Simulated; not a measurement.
# CH6SSi2: one molecule under many settings, part 2 of 2

Gaussian basis; the settings change from run to run. Earlier steps stand in the parts before.

## 7. r2SCANh/aug-cc-pVTZ

Set apart from the defaults: coordinates scaled by 1.12, D3(BJ) dispersion.

Contents of in.yaml:

```yaml
crystal:
  periodic: [false, false, false]
  atoms:
    - {symbol: Si, position_ang: [-0.889080, 0.950293, -1.119288]}
    - {symbol: C, position_ang: [-0.494485, -0.542129, 0.281130]}
    - {symbol: Si, position_ang: [1.336073, -0.675739, 1.224040]}
    - {symbol: S, position_ang: [0.670518, -2.116871, -0.488124]}
    - {symbol: H, position_ang: [-1.812526, 0.364244, -2.374535]}
    - {symbol: H, position_ang: [-1.711602, 2.204891, -0.389243]}
    - {symbol: H, position_ang: [0.556405, 1.513365, -1.720466]}
    - {symbol: H, position_ang: [-1.450425, -0.956613, 0.915357]}
    - {symbol: H, position_ang: [1.397287, -1.265448, 2.769841]}
    - {symbol: H, position_ang: [2.490686, 0.466775, 0.904649]}
basis:
  gaussian: {orbitals: aug-cc-pVTZ}
hamiltonian: {xc: {name: r2SCANh}, dispersion: d3bj}
```

The run is started by

```
dft run in.yaml --threads 2 --pin off --events-out ev --progress --plain --max-ram 4352MiB
```

Log, shortened:

```text
Warning: the engine holds no damping parameters fitted to this dispersion correction and functional, so the run takes those fitted to r2scanh beside the three-body term, which d3bj leaves out (hamiltonian.dispersion, under Limitations)
Functional definition: r2SCANh
  name "r2SCANh"
  cite "Bursch, Neugebauer, Ehlert & Grimme, J. Chem. Phys. 156, 134105 (2022) doi:10.1063/5.0086040"
  cite "Furness, Kaplan, Ning, Perdew & Sun, J. Phys. Chem. Lett. 11, 8208 (2020) doi:10.1021/acs.jpclett.0c02405"
  cite "Furness, Kaplan, Ning, Perdew & Sun, J. Phys. Chem. Lett. 11, 9248 (2020) doi:10.1021/acs.jpclett.0c03077"
  parent r2scan
[...]
1586 factors; their error is unknown
[...]
mean field -27721.10148013 eV, -1018.7316893575 hartree, gradient 4.2e-5 eV, S^2 0.000000; 0 other end points of the search recorded, 0 dependent functions left out
reference -27721.10150736 eV, -1018.7316903579 hartree; 28, 28 occupied and 306, 306 virtual orbitals, 1586 factors
Total energy: -27721.18631744 eV, -1018.7348070709 hartree
```

It took 18 s on 2 threads of Arm Neoverse V1, shared host; peak memory 0.9 GiB.

## 8. B97/def2-TZVPD

Contents of in.yaml:

```yaml
crystal:
  periodic: [false, false, false]
  atoms:
    - {symbol: Si, position_ang: [-0.793822, 0.848475, -0.999364]}
    - {symbol: C, position_ang: [-0.441504, -0.484043, 0.251009]}
    - {symbol: Si, position_ang: [1.192922, -0.603339, 1.092893]}
    - {symbol: S, position_ang: [0.598677, -1.890063, -0.435825]}
    - {symbol: H, position_ang: [-1.618327, 0.325218, -2.120121]}
    - {symbol: H, position_ang: [-1.528216, 1.968653, -0.347539]}
    - {symbol: H, position_ang: [0.496790, 1.351219, -1.536130]}
    - {symbol: H, position_ang: [-1.295022, -0.854119, 0.817283]}
    - {symbol: H, position_ang: [1.247578, -1.129865, 2.473072]}
    - {symbol: H, position_ang: [2.223827, 0.416764, 0.807722]}
basis:
  gaussian: {orbitals: def2-TZVPD}
hamiltonian: {xc: {name: B97}}
output: {forces: true}
```

Same command.

Log, shortened:

```text
Functional definition: B97
  name "B97"
  cite "Becke, J. Chem. Phys. 107, 8554 (1997) doi:10.1063/1.475007"
[...]
      + integral(e_c_pw_opposite_spin*poly(b97_u_opposite, cos0, cos1, cos2))
1354 factors; their error is unknown
[...]
mean field -27722.71460912 eV, -1018.7909707543 hartree, gradient 3.1e-5 eV, S^2 0.000000; 0 other end points of the search recorded, 0 dependent functions left out
[...]
reference -27722.71464805 eV, -1018.7909721851 hartree; 28, 28 occupied and 195, 195 virtual orbitals, 1354 factors
Total energy: -27722.71464805 eV, -1018.7909721851 hartree
Atom 0 at    -0.793822     0.848475    -0.999364 Å, force    -0.069578     0.138577    -0.117487 eV/Å
Atom 1 at    -0.441504    -0.484043     0.251009 Å, force    -0.219196     0.202742     0.131734 eV/Å
Atom 2 at     1.192922    -0.603339     1.092893 Å, force     0.212176     0.142390     0.289262 eV/Å
Atom 3 at     0.598677    -1.890063    -0.435825 Å, force     0.138734    -0.486395    -0.320375 eV/Å
Atom 4 at    -1.618327     0.325218    -2.120121 Å, force     0.005597     0.013970     0.006336 eV/Å
Atom 5 at    -1.528216     1.968653    -0.347539 Å, force     0.002648    -0.004312    -0.011267 eV/Å
Atom 6 at     0.496790     1.351219    -1.536130 Å, force    -0.026230     0.006958    -0.002947 eV/Å
Atom 7 at    -1.295022    -0.854119     0.817283 Å, force    -0.050505    -0.009193     0.018320 eV/Å
Atom 8 at     1.247578    -1.129865     2.473072 Å, force     0.011647     0.012045    -0.012561 eV/Å
Atom 9 at     2.223827     0.416764     0.807722 Å, force    -0.005293    -0.016782     0.018985 eV/Å
Dipole moment:     0.022900     0.161386     0.326029 e Å
```

Run time: 16 s. Hardware: 2 threads of Arm Neoverse V1, shared host; peak memory 0.7 GiB.

Largest force 0.599 eV/Å, dipole 1.75 D.

## 9. B3LYP/6-31G

Set apart from the defaults: charge -1, multiplicity 2, atoms shaken by 0.03 Å, a point charge of 1.00 e beside it, D3(BJ) with three-body dispersion, high accuracy, the search for lower states set to off.

Contents of in.yaml:

```yaml
crystal:
  periodic: [false, false, false]
  atoms:
    - {symbol: Si, position_ang: [-0.802077, 0.826682, -1.048326]}
    - {symbol: C, position_ang: [-0.409715, -0.477158, 0.279314]}
    - {symbol: Si, position_ang: [1.186471, -0.634668, 1.081301]}
    - {symbol: S, position_ang: [0.596494, -1.859965, -0.427512]}
    - {symbol: H, position_ang: [-1.550297, 0.291676, -2.143604]}
    - {symbol: H, position_ang: [-1.543977, 1.969269, -0.343238]}
    - {symbol: H, position_ang: [0.487101, 1.378007, -1.564864]}
    - {symbol: H, position_ang: [-1.294684, -0.888124, 0.827524]}
    - {symbol: H, position_ang: [1.225281, -1.151092, 2.454917]}
    - {symbol: H, position_ang: [2.228327, 0.429525, 0.818999]}
basis:
  gaussian: {orbitals: 6-31G, point_charges: [{charge: 1.00, position_ang: [6.466, 0.531, -0.090]}]}
total_charge: -1
magnetization: {spin_polarized: true, initial_magnetization: 1}
hamiltonian: {xc: {name: B3LYP}, dispersion: d3bjatm}
accuracy: high
scf: {lower_state_search: off}
output: {forces: true}
```

Same command.

Log, shortened:

```text
Functional definition: B3LYP
  name "B3LYP"
  cite "Stephens, Devlin, Chabalowski & Frisch, J. Phys. Chem. 98, 11623 (1994) doi:10.1021/j100096a001"
  cite "Becke, Phys. Rev. A 38, 3098 (1988) doi:10.1103/PhysRevA.38.3098"
  cite "Lee, Yang & Parr, Phys. Rev. B 37, 785 (1988) doi:10.1103/PhysRevB.37.785"
  cite "Vosko, Wilk & Nusair, Can. J. Phys. 58, 1200 (1980) doi:10.1139/p80-159"
[...]
1545 factors; integrals over basis functions are off by at most 4.0e-9 eV
[...]
mean field -27722.66669257 eV, -1018.7892098537 hartree, gradient 9.9e-8 eV, S^2 0.751516; 0 other end points of the search recorded, 0 dependent functions left out
[...]
reference -27722.66673786 eV, -1018.7892115179 hartree; 29, 28 occupied and 31, 32 virtual orbitals, 1545 factors
Total energy: -27723.18588776 eV, -1018.8082899248 hartree
[...]
Atom 1 at    -0.409715    -0.477158     0.279314 Å, force    -3.923878     1.210527    -0.512980 eV/Å
Atom 2 at     1.186471    -0.634668     1.081301 Å, force     4.642988     2.703944     4.542735 eV/Å
Atom 3 at     0.596494    -1.859965    -0.427512 Å, force    -0.347367    -5.298150    -5.125481 eV/Å
Atom 4 at    -1.550297     0.291676    -2.143604 Å, force    -0.867445    -0.446902    -1.121949 eV/Å
Atom 5 at    -1.543977     1.969269    -0.343238 Å, force     0.000095    -0.052998    -0.505843 eV/Å
Atom 6 at     0.487101     1.378007    -1.564864 Å, force     0.194843     0.118251    -0.139774 eV/Å
Atom 7 at    -1.294684    -0.888124     0.827524 Å, force     0.609680     0.702685    -0.317279 eV/Å
Atom 8 at     1.225281    -1.151092     2.454917 Å, force    -0.144976     0.107562     0.681952 eV/Å
Atom 9 at     2.228327     0.429525     0.818999 Å, force    -0.220384     0.437089     0.152164 eV/Å
Dipole moment:    -0.950401     0.320611    -0.393744 e Å
Checks for a lower state left out: stability, starts, cluster_reference, orbital_swaps, neighbouring_geometries, increment
```

Run time: 8.5 s. Hardware: 2 threads of Arm Neoverse V1, shared host.

Largest force 7.380 eV/Å, ⟨S²⟩ 0.752.

## 10. BHLYP/6-31++G**

This run has D3(BJ) dispersion.

Contents of in.yaml:

```yaml
crystal:
  periodic: [false, false, false]
  atoms:
    - {symbol: Si, position_ang: [-0.793822, 0.848475, -0.999364]}
    - {symbol: C, position_ang: [-0.441504, -0.484043, 0.251009]}
    - {symbol: Si, position_ang: [1.192922, -0.603339, 1.092893]}
    - {symbol: S, position_ang: [0.598677, -1.890063, -0.435825]}
    - {symbol: H, position_ang: [-1.618327, 0.325218, -2.120121]}
    - {symbol: H, position_ang: [-1.528216, 1.968653, -0.347539]}
    - {symbol: H, position_ang: [0.496790, 1.351219, -1.536130]}
    - {symbol: H, position_ang: [-1.295022, -0.854119, 0.817283]}
    - {symbol: H, position_ang: [1.247578, -1.129865, 2.473072]}
    - {symbol: H, position_ang: [2.223827, 0.416764, 0.807722]}
basis:
  gaussian: {orbitals: "6-31++G**"}
hamiltonian: {xc: {name: BHLYP}, dispersion: d3bj}
```

Launched as before.

Log:

```text
Functional definition: BHLYP
  name "BHLYP"
  cite "Becke, J. Chem. Phys. 98, 1372 (1993) doi:10.1063/1.464304"
  cite "Becke, Phys. Rev. A 38, 3098 (1988) doi:10.1103/PhysRevA.38.3098"
  cite "Lee, Yang & Parr, Phys. Rev. B 37, 785 (1988) doi:10.1103/PhysRevB.37.785"
  parameter a = 0.5
  exchange = (1 - a)*b88_x + a*exact_x
  correlation = lyp_c
1375 factors; their error is unknown
mean field evaluation 1: about -27718.7314 eV, gradient 4.0e1 eV
mean field evaluation 2: about -27717.3264 eV, gradient 4.4e1 eV
mean field evaluation 4: about -27722.7285 eV, gradient 1.2e0 eV
mean field evaluation 8: about -27723.1284 eV, gradient 3.3e-1 eV
mean field evaluation 16: about -27723.1285 eV, gradient 4.9e-5 eV
mean field -27723.12850974 eV, -1018.8061813214 hartree, gradient 4.9e-5 eV, S^2 0.000000; 0 other end points of the search recorded, 0 dependent functions left out
reference -27723.12876400 eV, -1018.8061906654 hartree; 28, 28 occupied and 96, 96 virtual orbitals, 1375 factors
Total energy: -27723.56849134 eV, -1018.8223503470 hartree
```

Run time: 3.2 s. Hardware: 2 threads of Arm Neoverse V1, shared host; peak memory 0.26 GiB.

## 11. The runs in one table

```tsv
level	charge	multiplicity	geometry	functions	energy (eV)	time
BHLYP/def2-TZVPD	-1	2	relaxed	223	-27725.341	65 s
r2SCAN/aug-cc-pVDZ	0	1	shaken	158	-27721.357	10 s
B2GP-PLYP/aug-cc-pVTZ	0	1	shaken	334	-27712.010	31 s
RPBE/def2-TZVPD	0	1	shaken	223	-27725.867	6 s
SPW92/aug-pcseg-2	-1	2	shaken	334	-27613.248	79 s
r2SCANh/aug-cc-pVTZ	0	1	scaled	334	-27721.186	18 s
B97/def2-TZVPD	0	1	relaxed	223	-27722.715	16 s
B3LYP/6-31G	-1	2	shaken, point charge	60	-27723.186	8.5 s
BHLYP/6-31++G**	0	1	relaxed	124	-27723.568	3.2 s
```

## 12. Results

This closing draws on all 2 parts.

| quantity | value |
| --- | --- |
| runs | 9 |
| quickest | BHLYP/6-31++G**, 3.2 s |
| slowest | SPW92/aug-pcseg-2, 79 s |
| spread of total energies, same state and geometry | 0.9 eV |

**Reading.** Run time spans a factor of 25, from BHLYP/6-31++G** to SPW92/aug-pcseg-2. The jobs differ in tasks and options as well as level. At the PBE0-D4/def2-TZVP geometry and in the same state, runs without warnings or point charges leave forces up to 0.60 eV/Å (B97/def2-TZVPD), against 5.0 eV/Å where the atoms were moved.
